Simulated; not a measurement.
# RbSr3: single points about a listed cell, part 2 of 2

Each case is one self-consistent run.

DFT PBEsol, scalar-relativistic, plane waves, PAW. Earlier steps stand in the parts before.

## 4. A distortion that keeps the symmetry

What differs from the listed cell: strain xx, yy, zz, yz, xz, xy = -0.7, -0.7, +0.8, +0.0, +0.0, +0.0 %.

input.yaml

```yaml
crystal:
  lattice:
    - [-3.0675927585, 3.0675927585, 6.4240800777]
    - [3.0675927585, -3.0675927585, 6.4240800777]
    - [3.0675927585, 3.0675927585, -6.4240800777]
  atoms:
    - { symbol: Rb, position: [0.0, 0.0, 0.0] }
    - { symbol: Sr, position: [0.75, 0.25, 0.5] }
    - { symbol: Sr, position: [0.25, 0.75, 0.5] }
    - { symbol: Sr, position: [0.5, 0.5, 0.0] }
basis:
  ecutwfc: 420
kpoints:
  mp_grid: { grid: [10, 10, 10] }
hamiltonian:
  xc: pbesol
scf:
  occupations: { method: gaussian, width: 0.1 }
output:
  forces: true
  stress: true
  eigenvalues: true
  populations: true
```

Started as:

```bash
dft run input.yaml --threads 1 --pin off --max-ram 1331MiB --backend cpu --events-out ev --progress --plain --runs-dir out
```

The log of the run:

```text
Warning: RAYON_NUM_THREADS=1 ignored (pool sized by the plan → 1); use --threads N
Engine: dft, aarch64-unknown-linux-gnu
Pseudopotentials: kind: paw
Pseudopotential: Rb, paw, valence charge 9, recommended cutoff 420 eV (normal), Rb.paw
Pseudopotential: Sr, paw, valence charge 10, recommended cutoff 420 eV (normal), Sr.paw
Functional definition: PBEsol
  exchange = pbesol_x
  correlation = pbesol_c
Crystal: 4 atoms, lattice volume = 241.806 Å³
Basis set: ecut = 420 eV, 4749 PW (Γ), exchange–correlation on 108×108×108 points (8 copies of the dense FFT grid, shifted against one another)
Bands: 24, of which v1, the nominal top of the filled ones, is band 20 counted from 1 (19 counted from 0)
Symmetry: 16 space group operations
Space group: I4/mmm (ITA 139), of the structure as read, at distance tolerance 6.2e-5 Å
k-points: 102 of 1000
Non-local potential: Rb, projectors of the file, l = 0: 3, l = 1: 2, l = 2: 2
Non-local potential: Sr, projectors of the file, l = 0: 3, l = 1: 2, l = 2: 2
PAW form: soft (Blöchl's): semilocal exchange-correlation on the pseudo side does not see the compensation charge
PAW frozen core: Rb, regenerated for the run's functional, and the local potential with it (the file was generated under x = pbe(κ = 0.804, μ = 0.2195149727645171), c = pbe(β = 0.06672455060314922))
PAW frozen core: Sr, regenerated for the run's functional, and the local potential with it (the file was generated under x = pbe(κ = 0.804, μ = 0.2195149727645171), c = pbe(β = 0.06672455060314922))
PAW one-centre angular grid: Rb, 110 points (default); XC on 64 Gauss nodes
PAW one-centre angular grid: Sr, 110 points (default); XC on 64 Gauss nodes
Initial density: superposition of atomic densities (neutral atoms: chi_scale 0, normalization atom), corrected by the library's trained network
Initial wavefunctions: pseudopotential atomic-orbital guess
Functional: x = pbesol(κ = 0.804, μ = 0.12345679012345678), c = pbesol(β = 0.046)
SCF iter   1: F=—  HF=-13693.099497 eV  |F-HF|=—  |Δ(HF+E_count)|=         —  Δρ=1.03e-3  dr2=1.71e-3  ethr=1.77e-3  ⟨swp⟩=10.0  Hψ=13831  notcnv=0
preconditioner: auto → Kerker (q_TF=auto, 2.013 Å⁻¹)  [metal: Δε(μ)=0.011 eV  Ē_g=1.787 eV  σ=0.100 eV  W_gap=0.06  n_scr=32 (ndim 8)  ℏωp=6.3 eV  f_vac=0.000  D(μ)=3.99/eV (n_scr^D=14)]
SCF iter   2: F=—  HF=-13693.100457 eV  |F-HF|=—  |Δ(HF+E_count)|=   9.60e-4  Δρ=5.20e-4  dr2=8.07e-4  ethr=4.38e-6  ⟨swp⟩=3.5  Hψ=6572  notcnv=0
SCF iter   3: F=—  HF=-13693.100620 eV  |F-HF|=—  |Δ(HF+E_count)|=   1.63e-4  Δρ=1.14e-4  dr2=6.40e-5  ethr=2.07e-6  ⟨swp⟩=2.0  Hψ=2820  notcnv=0
SCF iter   4: F=—  HF=-13693.100715 eV  |F-HF|=—  |Δ(HF+E_count)|=   9.45e-5  Δρ=3.79e-5  dr2=1.14e-5  ethr=1.64e-7  ⟨swp⟩=2.1  Hψ=2916  notcnv=0
SCF iter   5: F=—  HF=-13693.100713 eV  |F-HF|=—  |Δ(HF+E_count)|=   2.16e-6  Δρ=1.04e-5  dr2=1.18e-6  ethr=2.92e-8  ⟨swp⟩=2.1  Hψ=2982  notcnv=0
SCF iter   6: F=-13693.100712 eV  HF=-13693.100712 eV  |F-HF|=4.43e-8  |Δ(HF+E_count)|=   4.01e-7  Δρ=3.65e-6  dr2=8.60e-8  ethr=2.56e-10  ⟨swp⟩=7.5  Hψ=14157  notcnv=0
SCF 1 converged in 6 iterations: F = -13693.100712 eV  dr2 = 8.60e-8
SCF converged after 6 iterations
Free energy (F): -13693.100712 eV
Harris-Foulkes:  -13693.100712 eV  (|F-HF|=4.43e-8)
Internal energy: -13693.080788 eV  (E = F + TS)
E sigma→0 (E₀):  -13693.090750 eV
Entropy (-TS):   -0.019924 eV (-4.981 meV/atom)
Fermi energy:    4.182382 eV
--- Per-component energies (eV) ---
  E_band       = -533.078801
  E_kinetic    = 912.870133
  E_local      = -3018.088901  (includes V_loc(G=0)·N_el)
  E_nonlocal   = 788.690361
  E_hartree    = 777.742802
  E_xc         = -635.077753
  E_vxc        = -608.634204  (∫ρ·V_xc dr)
  E_paw        = -10503.066966  (= ΣΔE_a)
  E_vpaw       = -163.404193  (= ΣTr[D̂ρ^β])
  E_aug_tail   = -0.000005  (compensation charges beyond the density's cutoff)
  E_ewald      = -2016.677173
  E_core_change = 0.526713  (= ΣΔE_core)
  E_smearing   = -0.019924  (= −TS)
  E_closure    = -0.000000  (closes the sum)
  Σ components = -13693.100712   (vs F -13693.100712, Δ=0.00e0)
--- Forces (eV/Å), atoms counted from 1 ---
  atom   1  Rb     0.00000000     0.00000000     0.00000000
  atom   2  Sr     0.00000000     0.00000000     0.00000000
  atom   3  Sr     0.00000000     0.00000000     0.00000000
  atom   4  Sr     0.00000000     0.00000000     0.00000000
  max |Σ_I F_I| component: 6.07e-18 eV/Å
--- Stress (GPa, compression-positive) ---
       -0.376982      -0.000000      -0.000000
       -0.000000      -0.376982      -0.000000
       -0.000000      -0.000000      -0.560826
  P = ⅓ Tr σ = -0.4383 GPa (-4.383 kbar)
--- Band table (eV; the first three rows and the last of 102) ---
  k-point 0: bands = ["-32.6845", "-32.6569", "-32.6502", "-23.7526", "-14.6899", "-14.6800", "-14.6800", "-14.6665", "-14.6665", "-14.6367", "-14.5972", "-14.5868", "-14.5868", "-7.8957", "-7.8957", "-7.8911", "0.9050", "3.7547", "4.2967", "4.6008", "4.8367", "5.0340", "5.0340", "5.0724"]
  k-point 1: bands = ["-32.6844", "-32.6567", "-32.6505", "-23.7526", "-14.6896", "-14.6827", "-14.6800", "-14.6662", "-14.6585", "-14.6348", "-14.5979", "-14.5952", "-14.5863", "-7.8974", "-7.8963", "-7.8911", "1.0089", "3.8518", "4.2784", "4.5668", "4.6859", "4.8114", "4.8645", "5.0714"]
  k-point 2: bands = ["-32.6843", "-32.6559", "-32.6514", "-23.7526", "-14.6901", "-14.6889", "-14.6802", "-14.6636", "-14.6376", "-14.6304", "-14.6170", "-14.6002", "-14.5851", "-7.9009", "-7.8979", "-7.8911", "1.3111", "4.1173", "4.1225", "4.2529", "4.3447", "4.5364", "4.8240", "5.0497"]
  k-point 101: bands = ["-32.6840", "-32.6574", "-32.6502", "-23.7527", "-14.6975", "-14.6975", "-14.6540", "-14.6463", "-14.6463", "-14.6360", "-14.6341", "-14.5894", "-14.5894", "-7.8952", "-7.8952", "-7.8947", "1.8626", "2.1758", "3.8827", "3.8940", "4.7605", "4.7605", "5.2145", "5.4576"]
--- Löwdin populations: 4 sites ---
  site symbol       q [e]
     0     Rb      9.3739
     1     Sr      9.5286
     2     Sr      9.5286
     3     Sr      9.5255
  spilling = 0.026754 (of n_electrons = 39.000000)
```

It took 37 s on 1 thread of an Arm CPU, shared host; peak memory 0.71 GiB.

Site by site:

```csv
atom,Löwdin electrons
Rb1,9.37
Sr2,9.53
Sr3,9.53
Sr4,9.53
```

The Löwdin counts miss 1.04 of the 39 electrons, which the atomic orbitals do not span, so they are no charges.

## 5. A distortion of lower symmetry

The change: strain xx, yy, zz, yz, xz, xy = -4.8, +1.6, -4.9, +0.0, +0.0, -6.0 %; atoms moved by 0.25 Å root mean square, at most 0.35 Å.

input.yaml

```yaml
crystal:
  lattice:
    - [-3.1263769024, 3.3250438202, 6.0646646758]
    - [3.1263769024, -3.3250438202, 6.0646646758]
    - [2.7554990224, 2.9541659402, -6.0646646758]
  atoms:
    - { symbol: Rb, position: [0.0, 0.0, 0.0] }
    - { symbol: Sr, position: [0.7777253069, 0.2777253069, 0.5] }
    - { symbol: Sr, position: [0.2222746931, 0.7222746931, 0.5] }
    - { symbol: Sr, position: [0.5, 0.5, 0.0] }
basis:
  ecutwfc: 420
kpoints:
  mp_grid: { grid: [10, 10, 10] }
hamiltonian:
  xc: pbesol
scf:
  occupations: { method: gaussian, width: 0.1 }
output:
  forces: true
  stress: true
  eigenvalues: true
```

Started as:

```bash
dft run input.yaml --threads 1 --pin off --max-ram 1331MiB --backend cpu --events-out ev --progress --plain --runs-dir out
```

The log of the run:

```text
Warning: RAYON_NUM_THREADS=1 ignored (pool sized by the plan → 1); use --threads N
[... 7 set-up lines as earlier in the session ...]
Crystal: 4 atoms, lattice volume = 223.155 Å³
Basis set: ecut = 420 eV, 4361 PW (Γ), exchange–correlation on 108×108×100 points (8 copies of the dense FFT grid, shifted against one another)
Bands: 24, of which v1, the nominal top of the filled ones, is band 20 counted from 1 (19 counted from 0)
Symmetry: 4 space group operations
Space group: C2/m (ITA 12), of the structure as read, at distance tolerance 6.1e-5 Å
k-points: 282 of 1000
[... 10 set-up lines as earlier in the session ...]
SCF iter   1: F=—  HF=-13692.881333 eV  |F-HF|=—  |Δ(HF+E_count)|=         —  Δρ=1.20e-3  dr2=2.28e-3  ethr=1.77e-3  ⟨swp⟩=9.9  Hψ=38209  notcnv=0
preconditioner: auto → Kerker (q_TF=auto, 2.040 Å⁻¹)  [metal: Δε(μ)=0.004 eV  Ē_g=1.801 eV  σ=0.100 eV  W_gap=0.02  n_scr=32 (ndim 8)  ℏωp=6.6 eV  f_vac=0.000  D(μ)=4.68/eV (n_scr^D=30)]
SCF iter   2: F=—  HF=-13692.881969 eV  |F-HF|=—  |Δ(HF+E_count)|=   6.35e-4  Δρ=5.83e-4  dr2=8.54e-4  ethr=5.84e-6  ⟨swp⟩=3.3  Hψ=17782  notcnv=0
SCF iter   3: F=—  HF=-13692.882037 eV  |F-HF|=—  |Δ(HF+E_count)|=   6.80e-5  Δρ=1.66e-4  dr2=7.96e-5  ethr=2.19e-6  ⟨swp⟩=2.4  Hψ=9240  notcnv=0
SCF iter   4: F=—  HF=-13692.882003 eV  |F-HF|=—  |Δ(HF+E_count)|=   3.38e-5  Δρ=4.11e-5  dr2=5.67e-6  ethr=2.04e-7  ⟨swp⟩=2.5  Hψ=9420  notcnv=0
SCF iter   5: F=—  HF=-13692.882004 eV  |F-HF|=—  |Δ(HF+E_count)|=   1.16e-6  Δρ=1.09e-5  dr2=4.26e-7  ethr=1.45e-8  ⟨swp⟩=2.7  Hψ=11242  notcnv=0
SCF iter   6: F=-13692.882004 eV  HF=-13692.882004 eV  |F-HF|=7.05e-9  |Δ(HF+E_count)|=   4.45e-8  Δρ=2.20e-6  dr2=2.37e-8  ethr=2.56e-10  ⟨swp⟩=9.1  Hψ=36482  notcnv=0
SCF 1 converged in 6 iterations: F = -13692.882004 eV  dr2 = 2.37e-8
SCF converged after 6 iterations
Free energy (F): -13692.882004 eV
Harris-Foulkes:  -13692.882004 eV  (|F-HF|=7.05e-9)
Internal energy: -13692.858705 eV  (E = F + TS)
E sigma→0 (E₀):  -13692.870354 eV
Entropy (-TS):   -0.023299 eV (-5.825 meV/atom)
Fermi energy:    4.703260 eV
--- Per-component energies (eV) ---
  E_band       = -510.524626
  E_kinetic    = 915.478766
  E_local      = -2951.922084  (includes V_loc(G=0)·N_el)
  E_nonlocal   = 788.910187
  E_hartree    = 755.380748
  E_xc         = -636.355631
  E_vxc        = -610.366325  (∫ρ·V_xc dr)
  E_paw        = -10503.113043  (= ΣΔE_a)
  E_vpaw       = -163.387243  (= ΣTr[D̂ρ^β])
  E_aug_tail   = -0.000005  (compensation charges beyond the density's cutoff)
  E_ewald      = -2061.764356
  E_core_change = 0.526713  (= ΣΔE_core)
  E_smearing   = -0.023299  (= −TS)
  E_closure    = -0.000000  (closes the sum)
  Σ components = -13692.882004   (vs F -13692.882004, Δ=0.00e0)
--- Forces (eV/Å), atoms counted from 1 ---
  atom   1  Rb     0.00000000     0.00000000     0.00000000
  atom   2  Sr     0.00000000     0.00000000    -0.37145053
  atom   3  Sr     0.00000000    -0.00000000     0.37145053
  atom   4  Sr     0.00000000     0.00000000     0.00000000
  max |Σ_I F_I| component: 0.00e0 eV/Å
--- Stress (GPa, compression-positive) ---
        0.571138       1.174099      -0.000000
        1.174099       0.519732       0.000000
       -0.000000       0.000000       0.133909
  P = ⅓ Tr σ = 0.4083 GPa (4.083 kbar)
--- Band table (eV; the first three rows and the last of 282) ---
  k-point 0: bands = ["-32.0179", "-32.0058", "-31.9969", "-23.3076", "-14.0865", "-14.0540", "-14.0471", "-14.0097", "-14.0086", "-14.0023", "-13.9690", "-13.9259", "-13.9144", "-7.5097", "-7.4703", "-7.4240", "1.3206", "4.2763", "4.8901", "5.1235", "5.2512", "5.3719", "5.3911", "5.7794"]
  k-point 1: bands = ["-32.0170", "-32.0066", "-31.9971", "-23.3076", "-14.0762", "-14.0499", "-14.0488", "-14.0181", "-14.0099", "-13.9971", "-13.9693", "-13.9255", "-13.9237", "-7.5132", "-7.4702", "-7.4249", "1.4465", "4.3748", "4.8222", "5.0178", "5.2535", "5.2767", "5.4762", "5.6433"]
  k-point 2: bands = ["-32.0146", "-32.0086", "-31.9974", "-23.3076", "-14.0586", "-14.0566", "-14.0366", "-14.0265", "-14.0057", "-13.9980", "-13.9778", "-13.9359", "-13.9252", "-7.5200", "-7.4700", "-7.4269", "1.8089", "4.5915", "4.6485", "4.7898", "4.8289", "5.0573", "5.4040", "5.7002"]
  k-point 281: bands = ["-32.0155", "-32.0073", "-31.9979", "-23.3076", "-14.1038", "-14.0646", "-14.0176", "-14.0028", "-13.9924", "-13.9841", "-13.9621", "-13.9539", "-13.9365", "-7.5087", "-7.4760", "-7.4233", "2.4703", "2.6829", "4.1953", "4.4173", "5.2160", "5.4648", "5.7966", "5.7993"]
```

Run time: 77 s. Hardware: 1 thread of an Arm CPU, shared host; peak memory 1.1 GiB.

Sizes of the forces (eV/Å): Rb1 0.00, Sr2 0.37, Sr3 0.37, Sr4 0.00.

## 6. All points side by side

This closing draws on all 2 parts.

| step | case | energy (meV/atom) | pressure (GPa) | largest force (eV/Å) | gap on the mesh (eV) |
| --- | --- | --- | --- | --- | --- |
| 2 | a change within a subgroup | +0.0 | -0.7 | 0.13 | 0.00 |
| 3 | a distortion that keeps the symmetry | -65.0* | -0.6 | 0.00 | 0.00 |
| 4 | a distortion that keeps the symmetry | -68.2* | -0.4 | 0.00 | 0.00 |
| 5 | a distortion of lower symmetry | -13.1* | 0.4 | 0.37 | 0.00 |

Energies are counted from step 2, with the smearing taken to zero; a star marks another k mesh, which can shift energies by itself, so starred rows don't rank against the others. A gap of 0.00 means none on the mesh at this level.

In words: Among the distorted cells of the listed formula and level the largest force, 0.37 eV/Å, comes in step 5, shared by 2 atoms. The pressure is 0.4 GPa in the smallest cell and -0.7 GPa in the largest; between them shape and moved atoms count too. The distorted cells of the listed formula and level show no gap on the mesh.
